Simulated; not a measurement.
# BN: a point defect seen from the nuclei (S on an N site)

Aim: the field gradients at and around a point defect: S on an N site in BN, cell charge +1. The cell is a supercell built from an entry of the Crystallography Open Database (COD) (the entry's cell lengths or inner coordinates differ somewhat from later room-temperature determinations). Planned: a single point, then a relaxation, then a check of symmetry with xc, then r2SCAN.

The COD entry's cell or inner coordinates are ideal or old and differ from later refinements, so a difference from it is no clean test against experiment.

Method: DFT, PBE, plane-wave PAW, default files, scalar-relativistic, as far as a step names no other.

### 1 The structure to begin with

Symmetry: P-6m2, No. 187, hexagonal system. Conventional cell: a = 7.495 Å, b = 7.495 Å, c = 6.636 Å, α = 90.00°, β = 90.00°, γ = 120.00°. B (site symmetry -6m2) has 3 N at 1.44 Å as nearest neighbours. B (site symmetry m) has 3 N at 1.44 Å as nearest neighbours. Around B (site symmetry mm2) lie 2 N at 1.44 Å and 1 S at 1.44 Å. Around B (site symmetry mm2) lie 3 N at 1.44 Å. S (site symmetry -6m2) has 3 B at 1.44 Å as nearest neighbours. Only part of the 14 independent sites is listed.

Structure file:

```cif
data_structure
_symmetry_space_group_name_H-M 'P 1'
_symmetry_Int_Tables_number 1
_cell_length_a 7.4947
_cell_length_b 7.4947
_cell_length_c 6.6357
_cell_angle_alpha 90.000
_cell_angle_beta 90.000
_cell_angle_gamma 120.000
_cell_volume 322.80
loop_
_atom_site_label
_atom_site_type_symbol
_atom_site_fract_x
_atom_site_fract_y
_atom_site_fract_z
_atom_site_occupancy
B1 B 0.11111 0.22222 0.25000 1
B2 B 0.11111 0.55556 0.25000 1
B3 B 0.11111 0.88889 0.25000 1
B4 B 0.44444 0.22222 0.25000 1
B5 B 0.44444 0.55556 0.25000 1
B6 B 0.44444 0.88889 0.25000 1
B7 B 0.77778 0.22222 0.25000 1
B8 B 0.77778 0.55556 0.25000 1
B9 B 0.77778 0.88889 0.25000 1
B10 B 0.22222 0.11111 0.75000 1
B11 B 0.22222 0.44444 0.75000 1
B12 B 0.22222 0.77778 0.75000 1
B13 B 0.55556 0.11111 0.75000 1
B14 B 0.55556 0.44444 0.75000 1
B15 B 0.55556 0.77778 0.75000 1
B16 B 0.88889 0.11111 0.75000 1
B17 B 0.88889 0.44444 0.75000 1
B18 B 0.88889 0.77778 0.75000 1
S1 S 0.11111 0.22222 0.75000 1
N1 N 0.11111 0.55556 0.75000 1
N2 N 0.11111 0.88889 0.75000 1
N3 N 0.44444 0.22222 0.75000 1
N4 N 0.44444 0.55556 0.75000 1
N5 N 0.44444 0.88889 0.75000 1
N6 N 0.77778 0.22222 0.75000 1
N7 N 0.77778 0.55556 0.75000 1
N8 N 0.77778 0.88889 0.75000 1
N9 N 0.22222 0.11111 0.25000 1
N10 N 0.22222 0.44444 0.25000 1
N11 N 0.22222 0.77778 0.25000 1
N12 N 0.55556 0.11111 0.25000 1
N13 N 0.55556 0.44444 0.25000 1
N14 N 0.55556 0.77778 0.25000 1
N15 N 0.88889 0.11111 0.25000 1
N16 N 0.88889 0.44444 0.25000 1
N17 N 0.88889 0.77778 0.25000 1
```

Atom 19 of the input is the impurity.

### 2 Single point at the given positions

Contents of input.yaml:

```yaml
crystal:
  lattice:
    - [7.49472, 0.0, 0.0]
    - [-3.74736, 6.4906179144, 0.0]
    - [0.0, 0.0, 6.6357]
  atoms:
    - { symbol: B, position: [0.1111111111, 0.2222222222, 0.25] }
    - { symbol: B, position: [0.1111111111, 0.5555555556, 0.25] }
    - { symbol: B, position: [0.1111111111, 0.8888888889, 0.25] }
    - { symbol: B, position: [0.4444444444, 0.2222222222, 0.25] }
    - { symbol: B, position: [0.4444444444, 0.5555555556, 0.25] }
    - { symbol: B, position: [0.4444444444, 0.8888888889, 0.25] }
    - { symbol: B, position: [0.7777777778, 0.2222222222, 0.25] }
    - { symbol: B, position: [0.7777777778, 0.5555555556, 0.25] }
    - { symbol: B, position: [0.7777777778, 0.8888888889, 0.25] }
    - { symbol: B, position: [0.2222222222, 0.1111111111, 0.75] }
    - { symbol: B, position: [0.2222222222, 0.4444444444, 0.75] }
    - { symbol: B, position: [0.2222222222, 0.7777777778, 0.75] }
    - { symbol: B, position: [0.5555555556, 0.1111111111, 0.75] }
    - { symbol: B, position: [0.5555555556, 0.4444444444, 0.75] }
    - { symbol: B, position: [0.5555555556, 0.7777777778, 0.75] }
    - { symbol: B, position: [0.8888888889, 0.1111111111, 0.75] }
    - { symbol: B, position: [0.8888888889, 0.4444444444, 0.75] }
    - { symbol: B, position: [0.8888888889, 0.7777777778, 0.75] }
    - { symbol: S, position: [0.1111111111, 0.2222222222, 0.75] }
    - { symbol: "N", position: [0.1111111111, 0.5555555556, 0.75] }
    - { symbol: "N", position: [0.1111111111, 0.8888888889, 0.75] }
    - { symbol: "N", position: [0.4444444444, 0.2222222222, 0.75] }
    - { symbol: "N", position: [0.4444444444, 0.5555555556, 0.75] }
    - { symbol: "N", position: [0.4444444444, 0.8888888889, 0.75] }
    - { symbol: "N", position: [0.7777777778, 0.2222222222, 0.75] }
    - { symbol: "N", position: [0.7777777778, 0.5555555556, 0.75] }
    - { symbol: "N", position: [0.7777777778, 0.8888888889, 0.75] }
    - { symbol: "N", position: [0.2222222222, 0.1111111111, 0.25] }
    - { symbol: "N", position: [0.2222222222, 0.4444444444, 0.25] }
    - { symbol: "N", position: [0.2222222222, 0.7777777778, 0.25] }
    - { symbol: "N", position: [0.5555555556, 0.1111111111, 0.25] }
    - { symbol: "N", position: [0.5555555556, 0.4444444444, 0.25] }
    - { symbol: "N", position: [0.5555555556, 0.7777777778, 0.25] }
    - { symbol: "N", position: [0.8888888889, 0.1111111111, 0.25] }
    - { symbol: "N", position: [0.8888888889, 0.4444444444, 0.25] }
    - { symbol: "N", position: [0.8888888889, 0.7777777778, 0.25] }
total_charge: 1
kpoints:
  mp_grid: { grid: [3, 3, 3] }
scf:
  occupations: { method: fermi_dirac, width: 0.01 }
hamiltonian:
  xc: pbe
  pseudopotentials: { kind: paw }
output:
  forces: true
  stress: true
  populations: true
  efg:
    quadrupole_moments_barn: { B: 0.04059, S: -0.0694, "N": 0.02044 }
    contact_densities: true
```

The run is started by

```console
$ dft run input.yaml --threads 1 --pin off --max-ram 3072MiB --backend cpu --events-out ev --progress --plain --runs-dir out
```

The program printed:

```text
Warning: RAYON_NUM_THREADS=1 ignored (pool sized by the plan → 1); use --threads N
Engine: dft, aarch64-unknown-linux-gnu
Pseudopotentials: kind: paw
Pseudopotential: B, paw, valence charge 3, recommended cutoff 420 eV (normal), B.paw
Pseudopotential: S, paw, valence charge 6, recommended cutoff 420 eV (normal), S.paw
Pseudopotential: N, paw, valence charge 5, recommended cutoff 420 eV (normal), N.paw
Functional definition: PBE
  parameter kappa = 0.804
  parameter beta = 0.06672455060314922
  exchange = pbe_x(kappa = kappa, mu = beta*pi^2/3)
  correlation = pbe_c(beta = beta)
Crystal: 36 atoms, lattice volume = 322.796 Å³
Basis set: ecut = 420 eV, 6335 PW (Γ), exchange–correlation on 108×108×90 points (8 copies of the dense FFT grid, shifted against one another)
Bands: 108, of which v1, the nominal top of the filled ones, is band 72 counted from 1 (71 counted from 0)
Symmetry: 12 space group operations
Space group: P-6m2 (ITA 187), of the structure as read, at distance tolerance 6.9e-5 Å
k-points: 6 of 27 (time reversal used)
Non-local potential: B, projectors of the file, l = 0: 2, l = 1: 2, l = 2: 1
Non-local potential: S, projectors of the file, l = 0: 2, l = 1: 2, l = 2: 2
Non-local potential: N, projectors of the file, l = 0: 2, l = 1: 2, l = 2: 1
PAW form: soft (Blöchl's): semilocal exchange-correlation on the pseudo side does not see the compensation charge
PAW one-centre angular grid: B, 110 points (default); XC on 64 Gauss nodes
PAW one-centre angular grid: S, 110 points (default); XC on 64 Gauss nodes
PAW one-centre angular grid: N, 110 points (default); XC on 64 Gauss nodes
Initial density: superposition of atomic densities (neutral atoms scaled as one to the charged cell's electrons: chi_scale 0, normalization atom), corrected by the library's trained network
Initial wavefunctions: pseudopotential atomic-orbital guess
Functional: x = pbe(κ = 0.804, μ = 0.2195149727645171), c = pbe(β = 0.06672455060314922)
SCF iter   1: F=—  HF=-10276.947503 eV  |F-HF|=—  |Δ(HF+E_count)|=         —  Δρ=1.02e-2  dr2=7.71e-1  ethr=1.77e-3  ⟨swp⟩=7.0  Hψ=3269  notcnv=0  defer=68
preconditioner: auto → Resta (q_TF=auto, 2.385 Å⁻¹)  ε∞=3.5  [insulator: Δε(μ)=3.384 eV  Ē_g=15.729 eV  σ=0.010 eV  W_gap=1.00  n_scr=70 (ndim 8)  ℏωp=24.8 eV  f_vac=0.020  D(μ)=0.00/eV (n_scr^D=0)  ε∞_Penn≈3.5]
SCF iter   2: F=—  HF=-10276.727258 eV  |F-HF|=—  |Δ(HF+E_count)|=   2.20e-1  Δρ=3.89e-3  dr2=1.60e-1  ethr=5.35e-4  ⟨swp⟩=3.2  Hψ=1070  notcnv=0  defer=175
SCF iter   3: F=—  HF=-10276.668211 eV  |F-HF|=—  |Δ(HF+E_count)|=   5.90e-2  Δρ=1.83e-3  dr2=4.32e-2  ethr=1.11e-4  ⟨swp⟩=3.0  Hψ=791  notcnv=0  defer=175
SCF iter   4: F=—  HF=-10276.648522 eV  |F-HF|=—  |Δ(HF+E_count)|=   1.97e-2  Δρ=7.10e-4  dr2=2.98e-3  ethr=3.00e-5  ⟨swp⟩=3.5  Hψ=1090  notcnv=0  defer=174
SCF iter   5: F=—  HF=-10276.647922 eV  |F-HF|=—  |Δ(HF+E_count)|=   6.00e-4  Δρ=3.93e-4  dr2=4.23e-4  ethr=2.07e-6  ⟨swp⟩=2.0  Hψ=940  notcnv=0  defer=174
SCF iter   6: F=—  HF=-10276.647880 eV  |F-HF|=—  |Δ(HF+E_count)|=   4.20e-5  Δρ=1.27e-4  dr2=4.35e-5  ethr=2.94e-7  ⟨swp⟩=2.0  Hψ=899  notcnv=0  defer=174
SCF iter   7: F=—  HF=-10276.647671 eV  |F-HF|=—  |Δ(HF+E_count)|=   2.08e-4  Δρ=2.61e-5  dr2=1.71e-6  ethr=3.02e-8  ⟨swp⟩=2.0  Hψ=909  notcnv=0  defer=174
SCF iter   8: F=—  HF=-10276.647673 eV  |F-HF|=—  |Δ(HF+E_count)|=   2.34e-6  Δρ=5.85e-6  dr2=1.03e-7  ethr=1.18e-9  ⟨swp⟩=2.0  Hψ=903  notcnv=0  defer=174
SCF iter   9: F=-10276.647674 eV  HF=-10276.647674 eV  |F-HF|=1.32e-8  |Δ(HF+E_count)|=   1.10e-7  Δρ=2.99e-6  dr2=2.43e-8  ethr=6.94e-11  ⟨swp⟩=20.2  Hψ=4792  notcnv=0
SCF 1 converged in 9 iterations: F = -10276.647674 eV  dr2 = 2.43e-8
SCF converged after 9 iterations
Free energy (F): -10276.647674 eV
Harris-Foulkes:  -10276.647674 eV  (|F-HF|=1.32e-8)
Internal energy: -10276.647674 eV  (E = F + TS)
E sigma→0 (E₀):  -10276.647674 eV
Fermi energy:    6.742062 eV
--- Per-component energies (eV) ---
  E_band       = -307.010425
  E_kinetic    = 3301.717591
  E_local      = -6103.721175  (includes V_loc(G=0)·N_el)
  E_nonlocal   = 1030.707301
  E_hartree    = 1967.806289
  E_xc         = -1699.324991
  E_vxc        = -2073.324608  (∫ρ·V_xc dr)
  E_paw        = -4197.409247  (= ΣΔE_a)
  E_vpaw       = -398.004200  (= ΣTr[D̂ρ^β])
  E_aug_tail   = 0.001675  (compensation charges beyond the density's cutoff)
  E_ewald      = -4576.425118
  E_smearing   = -0.000000  (= −TS)
  E_closure    = 0.000000  (closes the sum)
  E_deformation_potential = 14.064291  (in the stress; not in F)
  Σ components = -10276.647674   (vs F -10276.647674, Δ=0.00e0)
--- Forces (eV/Å), atoms counted from 1 ---
  atom   1  B      0.00000000     0.00000000     0.00000000
  atom   2  B     -0.14406208     0.10136569     0.00000000
  atom   3  B      0.01575422    -0.17544426     0.00000000
  atom   4  B      0.15981630     0.07407858     0.00000000
  atom   5  B      0.14406208     0.10136569     0.00000000
  atom   6  B      0.00000000     0.00000000     0.00000000
  atom   7  B     -0.15981630     0.07407858     0.00000000
  atom   8  B      0.00000000     0.00000000     0.00000000
  atom   9  B     -0.01575422    -0.17544426     0.00000000
  atom  10  B     17.28425930    -9.97907176     0.00000000
  atom  11  B      0.00000000    19.95814352     0.00000000
  atom  12  B      0.45935165     0.26520680     0.00000000
  atom  13  B      0.00000000    -0.53041360     0.00000000
  atom  14  B      0.51487022     0.29726046     0.00000000
  atom  15  B     -0.45935165     0.26520680     0.00000000
  atom  16  B    -17.28425930    -9.97907176     0.00000000
  atom  17  B     -0.51487022     0.29726046     0.00000000
  atom  18  B      0.00000000    -0.59452093     0.00000000
  atom  19  S      0.00000000     0.00000000     0.00000000
  atom  20  N      0.12871487    -0.34746718     0.00000000
  atom  21  N     -0.23655797     0.28520394     0.00000000
  atom  22  N     -0.36527284     0.06226324     0.00000000
  atom  23  N     -0.12871487    -0.34746718     0.00000000
  atom  24  N      0.00000000     0.00000000     0.00000000
  atom  25  N      0.36527284     0.06226324     0.00000000
  atom  26  N      0.00000000     0.00000000     0.00000000
  atom  27  N      0.23655797     0.28520394     0.00000000
  atom  28  N     -0.10358991     0.05980766     0.00000000
  atom  29  N      0.00000000    -0.11961533     0.00000000
  atom  30  N     -0.01634796    -0.00943850     0.00000000
  atom  31  N      0.00000000     0.01887700     0.00000000
  atom  32  N     -0.06280553    -0.03626079     0.00000000
  atom  33  N      0.01634796    -0.00943850     0.00000000
  atom  34  N      0.10358991     0.05980766     0.00000000
  atom  35  N      0.06280553    -0.03626079     0.00000000
  atom  36  N      0.00000000     0.07252158     0.00000000
  max |Σ_I F_I| component: 3.18e-15 eV/Å
--- Stress (GPa, compression-positive) ---
       29.379665       0.000000       0.000000
        0.000000      29.379665       0.000000
        0.000000       0.000000       4.395178
  P = ⅓ Tr σ = 21.0515 GPa (210.515 kbar)
--- PAW observables at the nuclei: V_zz in 10²¹ V/m², potentials from the cell's mean, atoms counted from 1 ---
  atom   1  B  V_zz =    +2.802253   η = 0.0000   by run symmetry: allowed   C_q = +2.7503 MHz
            electrostatic potential = -323.203367 V   contact ρ = 486.877914 e/Å³
  atom   2  B  V_zz =    +2.858807   η = 0.0170   by run symmetry: allowed   C_q = +2.8058 MHz
            electrostatic potential = -323.258270 V   contact ρ = 486.880231 e/Å³
  atom   3  B  V_zz =    +2.858807   η = 0.0170   by run symmetry: allowed   C_q = +2.8058 MHz
            electrostatic potential = -323.258270 V   contact ρ = 486.880231 e/Å³
  atom   4  B  V_zz =    +2.858807   η = 0.0170   by run symmetry: allowed   C_q = +2.8058 MHz
            electrostatic potential = -323.258270 V   contact ρ = 486.880231 e/Å³
  atom   5  B  V_zz =    +2.858807   η = 0.0170   by run symmetry: allowed   C_q = +2.8058 MHz
            electrostatic potential = -323.258270 V   contact ρ = 486.880231 e/Å³
  atom   6  B  V_zz =    +2.875643   η = 0.0000   by run symmetry: allowed   C_q = +2.8223 MHz
            electrostatic potential = -323.293605 V   contact ρ = 486.882901 e/Å³
  atom   7  B  V_zz =    +2.858807   η = 0.0170   by run symmetry: allowed   C_q = +2.8058 MHz
            electrostatic potential = -323.258270 V   contact ρ = 486.880231 e/Å³
  atom   8  B  V_zz =    +2.862235   η = 0.0000   by run symmetry: allowed   C_q = +2.8092 MHz
            electrostatic potential = -323.287149 V   contact ρ = 486.876955 e/Å³
  atom   9  B  V_zz =    +2.858807   η = 0.0170   by run symmetry: allowed   C_q = +2.8058 MHz
            electrostatic potential = -323.258270 V   contact ρ = 486.880231 e/Å³
  atom  10  B  V_zz =    +2.454187   η = 0.0216   by run symmetry: allowed   C_q = +2.4087 MHz
            electrostatic potential = -322.897797 V   contact ρ = 487.740923 e/Å³
  atom  11  B  V_zz =    +2.454187   η = 0.0216   by run symmetry: allowed   C_q = +2.4087 MHz
            electrostatic potential = -322.897797 V   contact ρ = 487.740927 e/Å³
  atom  12  B  V_zz =    +2.809608   η = 0.0631   by run symmetry: allowed   C_q = +2.7575 MHz
            electrostatic potential = -322.341520 V   contact ρ = 486.831618 e/Å³
  atom  13  B  V_zz =    +2.809608   η = 0.0631   by run symmetry: allowed   C_q = +2.7575 MHz
            electrostatic potential = -322.341520 V   contact ρ = 486.831618 e/Å³
  atom  14  B  V_zz =    +2.853930   η = 0.0503   by run symmetry: allowed   C_q = +2.8010 MHz
            electrostatic potential = -322.429173 V   contact ρ = 486.873105 e/Å³
  atom  15  B  V_zz =    +2.809608   η = 0.0631   by run symmetry: allowed   C_q = +2.7575 MHz
            electrostatic potential = -322.341520 V   contact ρ = 486.831618 e/Å³
  atom  16  B  V_zz =    +2.454187   η = 0.0216   by run symmetry: allowed   C_q = +2.4087 MHz
            electrostatic potential = -322.897797 V   contact ρ = 487.740923 e/Å³
  atom  17  B  V_zz =    +2.853930   η = 0.0503   by run symmetry: allowed   C_q = +2.8010 MHz
            electrostatic potential = -322.429173 V   contact ρ = 486.873105 e/Å³
  atom  18  B  V_zz =    +2.853930   η = 0.0503   by run symmetry: allowed   C_q = +2.8010 MHz
            electrostatic potential = -322.429173 V   contact ρ = 486.873105 e/Å³
  atom  19  S  V_zz =    +6.525390   η = 0.0000   by run symmetry: allowed   C_q = -10.9502 MHz
            electrostatic potential = -1631.915626 V   contact ρ = 19759.329956 e/Å³
  atom  20  N  V_zz =    +0.915191   η = 0.3383   by run symmetry: allowed   C_q = +0.4523 MHz
            electrostatic potential = -511.970476 V   contact ρ = 1411.373083 e/Å³
  atom  21  N  V_zz =    +0.915191   η = 0.3383   by run symmetry: allowed   C_q = +0.4523 MHz
            electrostatic potential = -511.970476 V   contact ρ = 1411.373083 e/Å³
  atom  22  N  V_zz =    +0.915191   η = 0.3383   by run symmetry: allowed   C_q = +0.4523 MHz
            electrostatic potential = -511.970476 V   contact ρ = 1411.373083 e/Å³
  atom  23  N  V_zz =    +0.915191   η = 0.3383   by run symmetry: allowed   C_q = +0.4523 MHz
            electrostatic potential = -511.970476 V   contact ρ = 1411.373083 e/Å³
  atom  24  N  V_zz =    +0.093483   η = 0.0000   by run symmetry: allowed   C_q = +0.0462 MHz
            electrostatic potential = -512.315836 V   contact ρ = 1411.289062 e/Å³
  atom  25  N  V_zz =    +0.915191   η = 0.3383   by run symmetry: allowed   C_q = +0.4523 MHz
            electrostatic potential = -511.970476 V   contact ρ = 1411.373083 e/Å³
  atom  26  N  V_zz =    -0.402212   η = 0.0000   by run symmetry: allowed   C_q = -0.1988 MHz
            electrostatic potential = -512.407260 V   contact ρ = 1411.159571 e/Å³
  atom  27  N  V_zz =    +0.915191   η = 0.3383   by run symmetry: allowed   C_q = +0.4523 MHz
            electrostatic potential = -511.970476 V   contact ρ = 1411.373083 e/Å³
  atom  28  N  V_zz =    +0.170144   η = 0.7726   by run symmetry: allowed   C_q = +0.0841 MHz
            electrostatic potential = -512.957693 V   contact ρ = 1411.276990 e/Å³
  atom  29  N  V_zz =    +0.170144   η = 0.7726   by run symmetry: allowed   C_q = +0.0841 MHz
            electrostatic potential = -512.957693 V   contact ρ = 1411.276990 e/Å³
  atom  30  N  V_zz =    -0.052488   η = 0.3518   by run symmetry: allowed   C_q = -0.0259 MHz
            electrostatic potential = -513.074628 V   contact ρ = 1411.246624 e/Å³
  atom  31  N  V_zz =    -0.052488   η = 0.3518   by run symmetry: allowed   C_q = -0.0259 MHz
            electrostatic potential = -513.074628 V   contact ρ = 1411.246624 e/Å³
  atom  32  N  V_zz =    +0.040186   η = 0.1169   by run symmetry: allowed   C_q = +0.0199 MHz
            electrostatic potential = -513.068476 V   contact ρ = 1411.247316 e/Å³
  atom  33  N  V_zz =    -0.052488   η = 0.3518   by run symmetry: allowed   C_q = -0.0259 MHz
            electrostatic potential = -513.074628 V   contact ρ = 1411.246624 e/Å³
  atom  34  N  V_zz =    +0.170144   η = 0.7726   by run symmetry: allowed   C_q = +0.0841 MHz
            electrostatic potential = -512.957693 V   contact ρ = 1411.276990 e/Å³
  atom  35  N  V_zz =    +0.040186   η = 0.1169   by run symmetry: allowed   C_q = +0.0199 MHz
            electrostatic potential = -513.068476 V   contact ρ = 1411.247316 e/Å³
  atom  36  N  V_zz =    +0.040186   η = 0.1169   by run symmetry: allowed   C_q = +0.0199 MHz
            electrostatic potential = -513.068476 V   contact ρ = 1411.247316 e/Å³
--- Band table (eV; the first three rows and the last of 6) ---
[... 4 lines left out ...]
--- Löwdin populations: 36 sites ---
  site symbol       q [e]
     0      B      2.6461
     1      B      2.6021
     2      B      2.6021
     3      B      2.6021
     4      B      2.6021
     5      B      2.5967
     6      B      2.6021
     7      B      2.5948
     8      B      2.6021
     9      B      2.9251
    10      B      2.9251
    11      B      2.5650
    12      B      2.5650
    13      B      2.5784
    14      B      2.5650
    15      B      2.9251
    16      B      2.5784
    17      B      2.5784
    18      S      4.8911
    19      N      5.2793
    20      N      5.2793
    21      N      5.2793
    22      N      5.2793
    23      N      5.3052
    24      N      5.2793
    25      N      5.3181
    26      N      5.2793
    27      N      5.3342
    28      N      5.3342
    29      N      5.3295
    30      N      5.3295
    31      N      5.3298
    32      N      5.3295
    33      N      5.3342
    34      N      5.3298
    35      N      5.3298
  spilling = 0.008152 (of n_electrons = 144.000000)
```

Run time: 39 s. Hardware: 1 thread of Arm Neoverse V2, shared host; peak memory 0.67 GiB.

At the end: gap on the mesh 2.45 eV, largest force 19.958 eV/Å, pressure 21.1 GPa.

The printed gradients, by site: 12 of 14, those nearest the defect, the farthest of each element and the two largest gradients.

```tsv
site	atoms	distance from the defect (Å)	V_zz (10²¹ V/m²)	η	C_Q (MHz)
S	19	0.00	6.53	0.00	-11.0 (³³S)
B10	10, 11, 16	1.44	2.45	0.02	2.41 (¹¹B)
N20	20, 21, 22, 23, …	2.50	0.92	0.34	0.452 (¹⁴N)
B14	14, 17, 18	2.88	2.85	0.05	2.80 (¹¹B)
B1	1	3.32	2.80	0.00	2.75 (¹¹B)
N28	28, 29, 34	3.62	0.17	0.77	0.084 (¹⁴N)
B12	12, 13, 15	3.82	2.81	0.06	2.76 (¹¹B)
B2	2, 3, 4, 5, …	4.15	2.86	0.02	2.81 (¹¹B)
N24	24	4.33	0.093	0.00	0.046 (¹⁴N)
N30	30, 31, 33	5.06	-0.052	0.35	-0.026 (¹⁴N)
B6	6	5.45	2.88	0.00	2.82 (¹¹B)
B8	8	5.45	2.86	0.00	2.81 (¹¹B)
```

C_Q = eQV_zz/h, which is 24.18 MHz for Q = 1 b and V_zz = 10²¹ V/m²; η = (V_xx − V_yy)/V_zz. Q values from Pyykkö, Mol. Phys. 116, 1328 (2018).

Direction of the V_zz axis (Cartesian unit vector):

```tsv
site	atom	x	y	z
B1	1	0.00	0.00	1.00
B2	2	0.00	0.00	1.00
B6	6	0.00	0.00	1.00
B8	8	0.00	0.00	1.00
B10	10	0.00	0.00	1.00
B12	12	0.00	0.00	1.00
B14	14	0.00	0.00	1.00
S	19	0.00	0.00	1.00
N20	20	0.71	-0.71	0.00
N24	24	0.00	0.00	1.00
```

[end of part 1 of 4]
